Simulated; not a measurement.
**Rb3Sb5: what a guessed cell relaxes into**

Where does this trial cell of Rb3Sb5 go when cell and atoms are let free?

Computed with an electronic-structure code (DFT PBE, scalar-relativistic, plane waves, PAW, unless a step's input says otherwise).

## (1) Starting point

It takes space group Im-3m (No. 229, cubic). Conventional cell: a = 8.138 Å, b = 8.138 Å, c = 8.138 Å, α = 90.00°, β = 90.00°, γ = 90.00°. Rb (site symmetry 4/mmm) is surrounded by 8 Sb at 3.52 Å. Sb (site symmetry m-3m) is surrounded by 8 Sb at 3.52 Å. Sb (site symmetry -3m) is surrounded by 6 Rb at 3.52 Å and 2 Sb at 3.52 Å.

As a file:

```
Rb Sb
1.0
    -4.06895    4.06895    4.06895
     4.06895   -4.06895    4.06895
     4.06895    4.06895   -4.06895
Rb Sb
3 5
Direct
  0.00000 0.50000 0.50000
  0.50000 0.50000 0.00000
  0.50000 0.00000 0.50000
  0.00000 0.00000 0.00000
  0.00000 0.00000 0.50000
  0.00000 0.50000 0.00000
  0.50000 0.00000 0.00000
  0.50000 0.50000 0.50000
```

A structure generator made this guess: species swapped into a database cell of Fe5Co3 (Im-3m, No. 229), with Sb on the Fe sites and Rb on the Co sites. Its size is a rough estimate.

## (2) Probe: one point on a coarse mesh

Input file input.yaml:

```yaml
crystal:
  lattice:
    - [-4.06894728, 4.06894728, 4.06894728]
    - [4.06894728, -4.06894728, 4.06894728]
    - [4.06894728, 4.06894728, -4.06894728]
  atoms:
    - { symbol: Rb, position: [0.0, 0.5, 0.5] }
    - { symbol: Rb, position: [0.5, 0.5, 0.0] }
    - { symbol: Rb, position: [0.5, 0.0, 0.5] }
    - { symbol: Sb, position: [0.0, 0.0, 0.0] }
    - { symbol: Sb, position: [0.0, 0.0, 0.5] }
    - { symbol: Sb, position: [0.0, 0.5, 0.0] }
    - { symbol: Sb, position: [0.5, 0.0, 0.0] }
    - { symbol: Sb, position: [0.5, 0.5, 0.5] }
basis:
  ecutwfc: 420
kpoints:
  mp_grid: { grid: [4, 4, 4] }
hamiltonian:
  xc: pbe
scf:
  occupations: { method: gaussian, width: 0.1 }
  lower_state_search: "off"
output:
  forces: true
  stress: true
  eigenvalues: true
```

Launch:

```sh
$ dft run input.yaml --threads 1 --pin off --max-ram 2048MiB --backend cpu --events-out ev --progress --plain --runs-dir out
```

The program printed, shortened:

```text
[...]
SCF converged after 8 iterations
Free energy (F): -42223.308006 eV
[...]
E sigma→0 (E₀):  -42223.282686 eV
Entropy (-TS):   -0.050641 eV (-6.330 meV/atom)
Fermi energy:    7.436285 eV
[...]
--- Forces (eV/Å), atoms counted from 1 ---
  atom   1  Rb    -0.00000000    -0.00000000     0.00000000
  atom   2  Rb     0.00000000     0.00000000    -0.00000000
  atom   3  Rb     0.00000000    -0.00000000     0.00000000
  atom   4  Sb    -0.00000000     0.00000000     0.00000000
  atom   5  Sb     0.00000000    -0.00000000    -0.00000000
  atom   6  Sb     0.00000000    -0.00000000     0.00000000
  atom   7  Sb     0.00000000    -0.00000000     0.00000000
  atom   8  Sb     0.00000000     0.00000000     0.00000000
[...]
--- Stress (GPa, compression-positive) ---
        0.938432       0.000000       0.000000
       -0.000000       0.938432      -0.000000
        0.000000      -0.000000       0.938432
  P = ⅓ Tr σ = 0.9384 GPa (9.384 kbar)
--- Band table (eV; the first three rows and the last of 8) ---
[...]
```

It took 10 s on 1 thread of Arm Neoverse V1, shared host; peak memory 0.5 GiB.

From the probe: pressure 0.9 GPa, largest force 0.00 eV/Å, gap on this mesh none (metal). The relaxation goes to the converged mesh at once.

## (3) Full relaxation

input.yaml: that of step 2 with these lines changed.

```diff
@@ -17,3 +17,3 @@
 kpoints:
-  mp_grid: { grid: [4, 4, 4] }
+  mp_grid: { grid: [8, 8, 8] }
 hamiltonian:
@@ -22,3 +22,2 @@
   occupations: { method: gaussian, width: 0.1 }
-  lower_state_search: "off"
 output:
@@ -27 +26,6 @@
   eigenvalues: true
+relax:
+  adjacent_minimum: "off"
+  f_tol: 0.01
+  max_steps: 80
+  cell: { stress_tol: 0.05 }
```

Launch:

```sh
$ dft run input.yaml --threads 1 --pin off --max-ram 2048MiB --backend cpu --events-out ev --progress --plain --runs-dir out
```

The program printed:

```text
Warning: RAYON_NUM_THREADS=1 ignored (pool sized by the plan → 1); use --threads N
Engine: dft, aarch64-unknown-linux-gnu
Pseudopotentials: kind: paw
Pseudopotential: Rb, paw, valence charge 9, recommended cutoff 420 eV (normal), Rb.paw
Pseudopotential: Sb, paw, valence charge 15, recommended cutoff 420 eV (normal), Sb.paw
Functional definition: PBE
  parameter kappa = 0.804
  parameter beta = 0.06672455060314922
  exchange = pbe_x(kappa = kappa, mu = beta*pi^2/3)
  correlation = pbe_c(beta = beta)
Crystal: 8 atoms, lattice volume = 269.467 Å³
Basis set: ecut = 420 eV, 5281 PW (Γ), exchange–correlation on 96×96×96 points (8 copies of the dense FFT grid, shifted against one another)
Bands: 62, of which v1, the nominal top of the filled ones, is band 51 counted from 1 (50 counted from 0)
Symmetry: 48 space group operations
Space group: Im-3m (ITA 229), of the structure as read, at distance tolerance 6.5e-5 Å
k-points: 29 of 512
Non-local potential: Rb, projectors of the file, l = 0: 3, l = 1: 2, l = 2: 2
Non-local potential: Sb, projectors of the file, l = 0: 2, l = 1: 2, l = 2: 2, l = 3: 2
PAW form: soft (Blöchl's): semilocal exchange-correlation on the pseudo side does not see the compensation charge
PAW one-centre angular grid: Rb, 110 points (default); XC on 64 Gauss nodes
PAW one-centre angular grid: Sb, 590 points (default); XC on 64 Gauss nodes
Initial density: superposition of atomic densities (neutral atoms: chi_scale 0, normalization atom), corrected by the library's trained network
Initial wavefunctions: pseudopotential atomic-orbital guess
Functional: x = pbe(κ = 0.804, μ = 0.2195149727645171), c = pbe(β = 0.06672455060314922)
SCF iter   1: F=—  HF=-42223.356023 eV  |F-HF|=—  |Δ(HF+E_count)|=         —  Δρ=1.43e-3  dr2=1.96e-2  ethr=1.77e-3  ⟨swp⟩=11.9  Hψ=8191  notcnv=0  defer=14
preconditioner: auto → Kerker (q_TF=auto, 2.320 Å⁻¹)  [metal: Δε(μ)=0.034 eV  Ē_g=9.415 eV  σ=0.100 eV  W_gap=0.18  n_scr=54 (ndim 8)  ℏωp=15.3 eV  f_vac=0.000  D(μ)=5.46/eV (n_scr^D=42)]
SCF iter   2: F=—  HF=-42223.352526 eV  |F-HF|=—  |Δ(HF+E_count)|=   3.50e-3  Δρ=7.63e-4  dr2=6.85e-3  ethr=1.92e-5  ⟨swp⟩=2.7  Hψ=3639  notcnv=0  defer=17
SCF iter   3: F=—  HF=-42223.352286 eV  |F-HF|=—  |Δ(HF+E_count)|=   2.40e-4  Δρ=3.17e-4  dr2=7.84e-4  ethr=6.72e-6  ⟨swp⟩=2.0  Hψ=1913  notcnv=0  defer=17
SCF iter   4: F=—  HF=-42223.352163 eV  |F-HF|=—  |Δ(HF+E_count)|=   1.23e-4  Δρ=1.58e-4  dr2=2.18e-4  ethr=7.68e-7  ⟨swp⟩=2.9  Hψ=3194  notcnv=0  defer=17
SCF iter   5: F=—  HF=-42223.352120 eV  |F-HF|=—  |Δ(HF+E_count)|=   4.32e-5  Δρ=6.40e-5  dr2=1.89e-5  ethr=2.14e-7  ⟨swp⟩=2.0  Hψ=2109  notcnv=0  defer=17
SCF iter   6: F=—  HF=-42223.351981 eV  |F-HF|=—  |Δ(HF+E_count)|=   1.39e-4  Δρ=1.78e-5  dr2=1.01e-6  ethr=1.86e-8  ⟨swp⟩=3.0  Hψ=3674  notcnv=0  defer=17
SCF iter   7: F=-42223.351981 eV  HF=-42223.351981 eV  |F-HF|=3.89e-8  |Δ(HF+E_count)|=   5.79e-8  Δρ=4.06e-6  dr2=5.73e-8  ethr=9.80e-11  ⟨swp⟩=11.4  Hψ=10071  notcnv=0
SCF 1 converged in 7 iterations: F = -42223.351981 eV  dr2 = 5.73e-8
relax step   1: F+E_penalty+E_count = -42223.35198093 eV  Δ(F+E_penalty+E_count) = +0.000e0 eV  max|allowed force component| = 3.920e-29 eV/Å  Δτ_max = 0.0000 Å  P = +0.855 GPa  Ω = 269.467 Å³  (7 SCF iters, dr2 threshold 1.00e-7 eV, accepted)
Crystal: 8 atoms, lattice volume = 276.129 Å³
Basis set: ecut = 420 eV, 5425 PW (Γ), exchange–correlation on 96×96×96 points (8 copies of the dense FFT grid, shifted against one another)
Initial density: handed on by an earlier stage of this run
Initial wavefunctions: those handed on with the density
iter 1 solved again at ethr=5.70e-6 eV; its pass at ethr=3.10e-3 eV (dr2=5.82e-3 eV) is discarded
SCF iter   1: F=—  HF=-42223.374325 eV  |F-HF|=—  |Δ(HF+E_count)|=         —  Δρ=6.25e-4  dr2=6.14e-3  ethr=5.70e-6  ⟨swp⟩=2.0  Hψ=9000  notcnv=0
preconditioner: auto → Kerker (q_TF=auto, 2.311 Å⁻¹)  [metal: Δε(μ)=0.025 eV  Ē_g=9.343 eV  σ=0.100 eV  W_gap=0.14  n_scr=54 (ndim 8)  ℏωp=15.2 eV  f_vac=0.000  D(μ)=5.82/eV (n_scr^D=42)]
SCF iter   2: F=—  HF=-42223.373516 eV  |F-HF|=—  |Δ(HF+E_count)|=   8.09e-4  Δρ=3.91e-4  dr2=2.43e-3  ethr=5.70e-6  ⟨swp⟩=1.0  Hψ=1799  notcnv=0
SCF iter   3: F=—  HF=-42223.372919 eV  |F-HF|=—  |Δ(HF+E_count)|=   5.97e-4  Δρ=1.24e-4  dr2=1.61e-4  ethr=2.38e-6  ⟨swp⟩=2.0  Hψ=2034  notcnv=0
SCF iter   4: F=—  HF=-42223.372754 eV  |F-HF|=—  |Δ(HF+E_count)|=   1.65e-4  Δρ=5.29e-5  dr2=1.66e-5  ethr=1.58e-7  ⟨swp⟩=2.0  Hψ=2206  notcnv=0
SCF iter   5: F=—  HF=-42223.372752 eV  |F-HF|=—  |Δ(HF+E_count)|=   1.34e-6  Δρ=1.85e-5  dr2=1.73e-6  ethr=1.63e-8  ⟨swp⟩=2.1  Hψ=3284  notcnv=0
SCF iter   6: F=-42223.372753 eV  HF=-42223.372753 eV  |F-HF|=1.40e-8  |Δ(HF+E_count)|=   4.78e-7  Δρ=4.76e-6  dr2=9.71e-8  ethr=7.84e-10  ⟨swp⟩=8.1  Hψ=7530  notcnv=0
SCF 2 converged in 6 iterations: F = -42223.372753 eV  dr2 = 9.71e-8
relax step   2: F+E_penalty+E_count = -42223.37275283 eV  Δ(F+E_penalty+E_count) = -2.077e-2 eV  max|allowed force component| = 1.593e-28 eV/Å  Δτ_max = 0.0000 Å  P = +0.193 GPa  Ω = 276.129 Å³  energy of the carried Pulay correction = -7.086e-4 eV  (6 SCF iters, dr2 threshold 8.00e-7 eV, accepted)
Crystal: 8 atoms, lattice volume = 278.135 Å³
iter 1 solved again at ethr=5.43e-7 eV; its pass at ethr=3.10e-3 eV (dr2=5.54e-4 eV) is discarded
SCF iter   1: F=—  HF=-42223.374061 eV  |F-HF|=—  |Δ(HF+E_count)|=         —  Δρ=1.84e-4  dr2=5.36e-4  ethr=5.43e-7  ⟨swp⟩=3.0  Hψ=8729  notcnv=0
preconditioner: auto → Kerker (q_TF=auto, 2.308 Å⁻¹)  [metal: Δε(μ)=0.029 eV  Ē_g=9.333 eV  σ=0.100 eV  W_gap=0.16  n_scr=54 (ndim 8)  ℏωp=15.1 eV  f_vac=0.000  D(μ)=5.77/eV (n_scr^D=42)]
SCF iter   2: F=—  HF=-42223.373993 eV  |F-HF|=—  |Δ(HF+E_count)|=   6.88e-5  Δρ=1.13e-4  dr2=2.08e-4  ethr=5.25e-7  ⟨swp⟩=1.0  Hψ=1799  notcnv=0
SCF iter   3: F=—  HF=-42223.373948 eV  |F-HF|=—  |Δ(HF+E_count)|=   4.51e-5  Δρ=3.91e-5  dr2=1.66e-5  ethr=2.04e-7  ⟨swp⟩=2.0  Hψ=2040  notcnv=0
SCF iter   4: F=—  HF=-42223.373811 eV  |F-HF|=—  |Δ(HF+E_count)|=   1.36e-4  Δρ=1.77e-5  dr2=1.80e-6  ethr=1.62e-8  ⟨swp⟩=2.0  Hψ=3278  notcnv=0
SCF iter   5: F=—  HF=-42223.373811 eV  |F-HF|=—  |Δ(HF+E_count)|=   3.48e-7  Δρ=5.99e-6  dr2=1.67e-7  ethr=1.76e-9  ⟨swp⟩=2.0  Hψ=3277  notcnv=0
SCF iter   6: F=-42223.373811 eV  HF=-42223.373811 eV  |F-HF|=4.43e-9  |Δ(HF+E_count)|=   5.88e-8  Δρ=1.36e-6  dr2=6.26e-9  ethr=9.14e-11  ⟨swp⟩=7.3  Hψ=6965  notcnv=0
SCF 3 converged in 6 iterations: F = -42223.373811 eV  dr2 = 6.26e-9
relax step   3: F+E_penalty+E_count = -42223.37381094 eV  Δ(F+E_penalty+E_count) = -1.058e-3 eV  max|allowed force component| = 4.060e-29 eV/Å  Δτ_max = 0.0000 Å  P = +0.011 GPa  Ω = 278.135 Å³  energy of the carried Pulay correction = -9.187e-4 eV  (6 SCF iters, dr2 threshold 9.32e-8 eV, accepted)
Initial wavefunctions: pseudopotential atomic-orbital guess (no wavefunctions were taken with the density)
iter 1 solved again at ethr=4.37e-7 eV; its pass at ethr=3.10e-3 eV (dr2=4.46e-4 eV) is discarded
SCF iter   1: F=—  HF=-42223.374792 eV  |F-HF|=—  |Δ(HF+E_count)|=         —  Δρ=2.15e-5  dr2=1.76e-7  ethr=4.37e-7  ⟨swp⟩=4.6  Hψ=13870  notcnv=0
eigensolver tolerance schedule: the retry pair's looser diagonalisation over-reported the residual by 2527.85 of it (diagonalisation noise at 0.55 of the residual, at the tolerance the schedule requests for it); recorded, not acted on — ethr = c·dr2/N_el stays at c = 1.0e-1
preconditioner: auto → Kerker (q_TF=auto, 2.308 Å⁻¹)  [metal: Δε(μ)=0.030 eV  Ē_g=9.335 eV  σ=0.100 eV  W_gap=0.16  n_scr=54 (ndim 8)  ℏωp=15.1 eV  f_vac=0.000  D(μ)=5.74/eV (n_scr^D=42)]
SCF iter   2: F=—  HF=-42223.374675 eV  |F-HF|=—  |Δ(HF+E_count)|=   1.17e-4  Δρ=1.07e-5  dr2=3.75e-8  ethr=1.73e-10  ⟨swp⟩=2.8  Hψ=3995  notcnv=0
SCF iter   3: F=—  HF=-42223.374675 eV  |F-HF|=—  |Δ(HF+E_count)|=   1.98e-7  Δρ=1.52e-6  dr2=2.01e-9  ethr=3.67e-11  ⟨swp⟩=2.9  Hψ=3481  notcnv=0
SCF iter   4: F=—  HF=-42223.374675 eV  |F-HF|=—  |Δ(HF+E_count)|=   3.24e-9  Δρ=3.29e-7  dr2=3.84e-10  ethr=1.97e-12  ⟨swp⟩=2.0  Hψ=3274  notcnv=0
SCF iter   5: F=-42223.374675 eV  HF=-42223.374675 eV  |F-HF|=0.00e0  |Δ(HF+E_count)|=  2.18e-10  Δρ=7.11e-8  dr2=2.19e-11  ethr=1.00e-12  ⟨swp⟩=8.7  Hψ=7605  notcnv=0
SCF 4 converged in 5 iterations: F = -42223.374675 eV  dr2 = 2.19e-11
relax step   4: F+E_penalty+E_count = -42223.37467543 eV  Δ(F+E_penalty+E_count) = -8.645e-4 eV  max|allowed force component| = 3.188e-29 eV/Å  Δτ_max = 0.0000 Å  P = +0.008 GPa  Ω = 278.135 Å³  stress off target by 8.25e-3 GPa  SCF on the basis re-selected at this cell (its energy is not comparable with the rows above)  (5 SCF iters)
basis re-selected at this cell: Δ(F+E_penalty+E_count) = -8.645e-4 eV, ΔP = -0.002 GPa vs the last step (what re-selecting the basis moved, of the pressure what is left beyond the Pulay correction that the steps carried, after the strain that the cell walked since its last selection, with what the two solves' SCF thresholds leave and, on support functions, any second-order correction that the steps lacked; it is no measure of the basis error at this ecutwfc). This SCF's stress stands 8.25e-3 GPa from its target on what of the cell is left free (relax.cell.stress_tol is 5.00e-2 GPa) and its largest allowed force component is 3.19e-29 eV/Å (relax.f_tol is 1.00e-2 eV/Å): within both
SCF converged after 5 iterations
Free energy (F): -42223.374675 eV
Harris-Foulkes:  -42223.374675 eV  (|F-HF|=0.00e0)
Internal energy: -42223.345971 eV  (E = F + TS)
E sigma→0 (E₀):  -42223.360323 eV
Entropy (-TS):   -0.028705 eV (-3.588 meV/atom)
Fermi energy:    7.148909 eV
--- Per-component energies (eV) ---
  E_band       = -1168.088577
  E_kinetic    = 1609.281581
  E_local      = -10062.148956  (includes V_loc(G=0)·N_el)
  E_nonlocal   = 2327.714081
  E_hartree    = 4211.205371
  E_xc         = -1081.263409
  E_vxc        = -888.254789  (∫ρ·V_xc dr)
  E_paw        = -30727.209912  (= ΣΔE_a)
  E_vpaw       = -2577.091313  (= ΣTr[D̂ρ^β])
  E_aug_tail   = -0.000010  (compensation charges beyond the density's cutoff)
  E_ewald      = -8500.924716
  E_smearing   = -0.028705  (= −TS)
  E_closure    = -0.000000  (closes the sum)
  Σ components = -42223.374675   (vs F -42223.374675, Δ=0.00e0)
--- Forces (eV/Å), atoms counted from 1 ---
  atom   1  Rb     0.00000000    -0.00000000     0.00000000
  atom   2  Rb     0.00000000     0.00000000    -0.00000000
  atom   3  Rb     0.00000000    -0.00000000     0.00000000
  atom   4  Sb    -0.00000000     0.00000000     0.00000000
  atom   5  Sb     0.00000000     0.00000000    -0.00000000
  atom   6  Sb     0.00000000    -0.00000000     0.00000000
  atom   7  Sb     0.00000000     0.00000000     0.00000000
  atom   8  Sb     0.00000000    -0.00000000     0.00000000
  max |Σ_I F_I| component: 1.54e-28 eV/Å
--- Stress (GPa, compression-positive) ---
        0.008248       0.000000       0.000000
       -0.000000       0.008248       0.000000
        0.000000      -0.000000       0.008248
  P = ⅓ Tr σ = 0.0082 GPa (0.082 kbar)
--- Band table (eV; the first three rows and the last of 29) ---
  k-point 0: bands = ["-21.7966", "-21.7966", "-21.7940", "-21.7940", "-21.7940", "-21.5180", "-21.5131", "-21.5131", "-21.5131", "-21.4943", "-21.4943", "-21.4903", "-21.4903", "-21.4903", "-21.4867", "-21.4867", "-21.4867", "-21.4183", "-21.4183", "-21.4137", "-21.4137", "-21.4137", "-21.4114", "-21.4114", "-21.4114", "-19.4325", "-19.3953", "-19.3953", "-3.8875", "-3.8875", "-3.8875", "-3.6746", "-3.6746", "-3.6746", "-3.4535", "-3.4535", "-3.4535", "-2.7526", "-1.0491", "-1.0491", "-1.0491", "-0.3579", "4.1321", "4.1321", "4.1321", "5.8308", "5.8308", "5.8308", "7.6278", "7.6278", "7.6278", "8.5880", "8.5990", "8.5990", "9.9176", "9.9176", "10.2130", "10.2130", "10.2130", "10.3043", "10.3043", "10.7447"]
  k-point 1: bands = ["-21.7965", "-21.7965", "-21.7940", "-21.7939", "-21.7938", "-21.5179", "-21.5133", "-21.5133", "-21.5131", "-21.4941", "-21.4940", "-21.4904", "-21.4902", "-21.4902", "-21.4870", "-21.4868", "-21.4868", "-21.4180", "-21.4180", "-21.4139", "-21.4137", "-21.4137", "-21.4116", "-21.4115", "-21.4115", "-19.4313", "-19.3967", "-19.3956", "-3.8984", "-3.8852", "-3.8706", "-3.7161", "-3.6803", "-3.6709", "-3.4904", "-3.4681", "-3.4535", "-2.6458", "-1.0510", "-1.0409", "-1.0189", "-0.3972", "4.1066", "4.2321", "4.3092", "5.7497", "5.8097", "5.8590", "7.3595", "7.4361", "7.6053", "8.3303", "8.3341", "8.5189", "9.7243", "10.0144", "10.0777", "10.1081", "10.2243", "10.4572", "10.6171", "11.0409"]
  k-point 2: bands = ["-21.7965", "-21.7965", "-21.7940", "-21.7936", "-21.7932", "-21.5175", "-21.5140", "-21.5139", "-21.5131", "-21.4936", "-21.4931", "-21.4908", "-21.4899", "-21.4899", "-21.4877", "-21.4871", "-21.4871", "-21.4175", "-21.4172", "-21.4143", "-21.4135", "-21.4135", "-21.4123", "-21.4117", "-21.4117", "-19.4280", "-19.4004", "-19.3962", "-3.9241", "-3.8905", "-3.8233", "-3.7898", "-3.6941", "-3.6623", "-3.5592", "-3.5090", "-3.4532", "-2.4019", "-1.1125", "-1.0215", "-0.9459", "-0.4473", "4.0396", "4.5230", "4.7918", "5.5884", "5.7924", "5.9471", "6.8365", "7.0481", "7.3817", "7.7712", "7.8844", "8.3400", "8.7518", "9.7144", "10.0811", "10.5383", "10.6723", "10.8567", "11.3862", "11.6553"]
  k-point 28: bands = ["-21.7963", "-21.7963", "-21.7923", "-21.7923", "-21.7923", "-21.5162", "-21.5162", "-21.5162", "-21.5136", "-21.4930", "-21.4930", "-21.4930", "-21.4894", "-21.4894", "-21.4894", "-21.4859", "-21.4859", "-21.4159", "-21.4159", "-21.4159", "-21.4138", "-21.4138", "-21.4138", "-21.4104", "-21.4104", "-19.4203", "-19.4203", "-19.3879", "-4.1215", "-4.1215", "-4.1215", "-3.6441", "-3.6441", "-3.6441", "-3.4456", "-3.4456", "-3.4456", "-1.6814", "-1.0082", "-1.0082", "-1.0082", "-0.4758", "4.4391", "4.4391", "5.2861", "5.2861", "5.2861", "6.1927", "6.7731", "6.7731", "6.7731", "7.7717", "7.7717", "7.7717", "7.8545", "7.8545", "7.8545", "11.5306", "11.9151", "11.9151", "12.8700", "12.8700"]
--- Relaxed structure (3 steps of the walk, 3 accepted, 1 SCFs on fresh bases) ---
  F+E_penalty+E_count = -42223.37467543 eV   max|allowed force component| = 3.188e-29 eV/Å   (the final SCF, on the basis selected at the relaxed cell)
  cell:  # Å, volume = 278.1347 Å³
    - [-4.1121132171352155, 4.1121132171352155, 4.1121132171352155]
    - [4.1121132171352155, -4.1121132171352155, 4.1121132171352155]
    - [4.1121132171352155, 4.1121132171352155, -4.1121132171352155]
  atoms:
    - { symbol: Rb, position: [-1.0951751066610871e-35, 0.5, 0.5] }
    - { symbol: Rb, position: [0.5, 0.5, 4.011553642346284e-35] }
    - { symbol: Rb, position: [0.5, -6.592919570730162e-35, 0.5] }
    - { symbol: Sb, position: [-3.659323673816393e-37, -3.62465639785517e-36, -4.54526519581392e-36] }
    - { symbol: Sb, position: [0.0, 0.0, 0.5] }
    - { symbol: Sb, position: [0.0, 0.5, 0.0] }
    - { symbol: Sb, position: [0.5, 0.0, 0.0] }
    - { symbol: Sb, position: [0.5, 0.5, 0.5] }
```

It took 2.2 min on 1 thread of Arm Neoverse V1, shared host; peak memory 0.68 GiB.

Step by step:

```
step  energy from step 1 (eV/cell)  largest force component (eV/Å)  pressure (GPa)  volume (Å³)
   1                        0.0000                          0.0000            0.85       269.47
   2                       -0.0208                          0.0000            0.19       276.13
   3                       -0.0218                          0.0000            0.01       278.13
   4                       -0.0227                          0.0000            0.01       278.13
```

Step 1 is the start. Step 4 repeats the geometry before it on a plane-wave basis chosen anew for that cell, so its energy need not be comparable with the rows above.

Lengths and angles in the start's conventional setting:

|  | before | after | change |
| --- | --- | --- | --- |
| a (Å) | 8.138 | 8.224 | +1.1 % |
| b (Å) | 8.138 | 8.224 | +1.1 % |
| c (Å) | 8.138 | 8.224 | +1.1 % |
| volume (Å³/atom) | 33.68 | 34.77 | +3.2 % |
| shortest distance (Å) | 3.524 | 3.561 | +1.1 % |
| space group (0.01 Å) | Im-3m | Im-3m | same |

Forces and stress were held to the start's 48 operations: a distortion of lower symmetry was not tested.

(Part 1 of 2 ends here.)
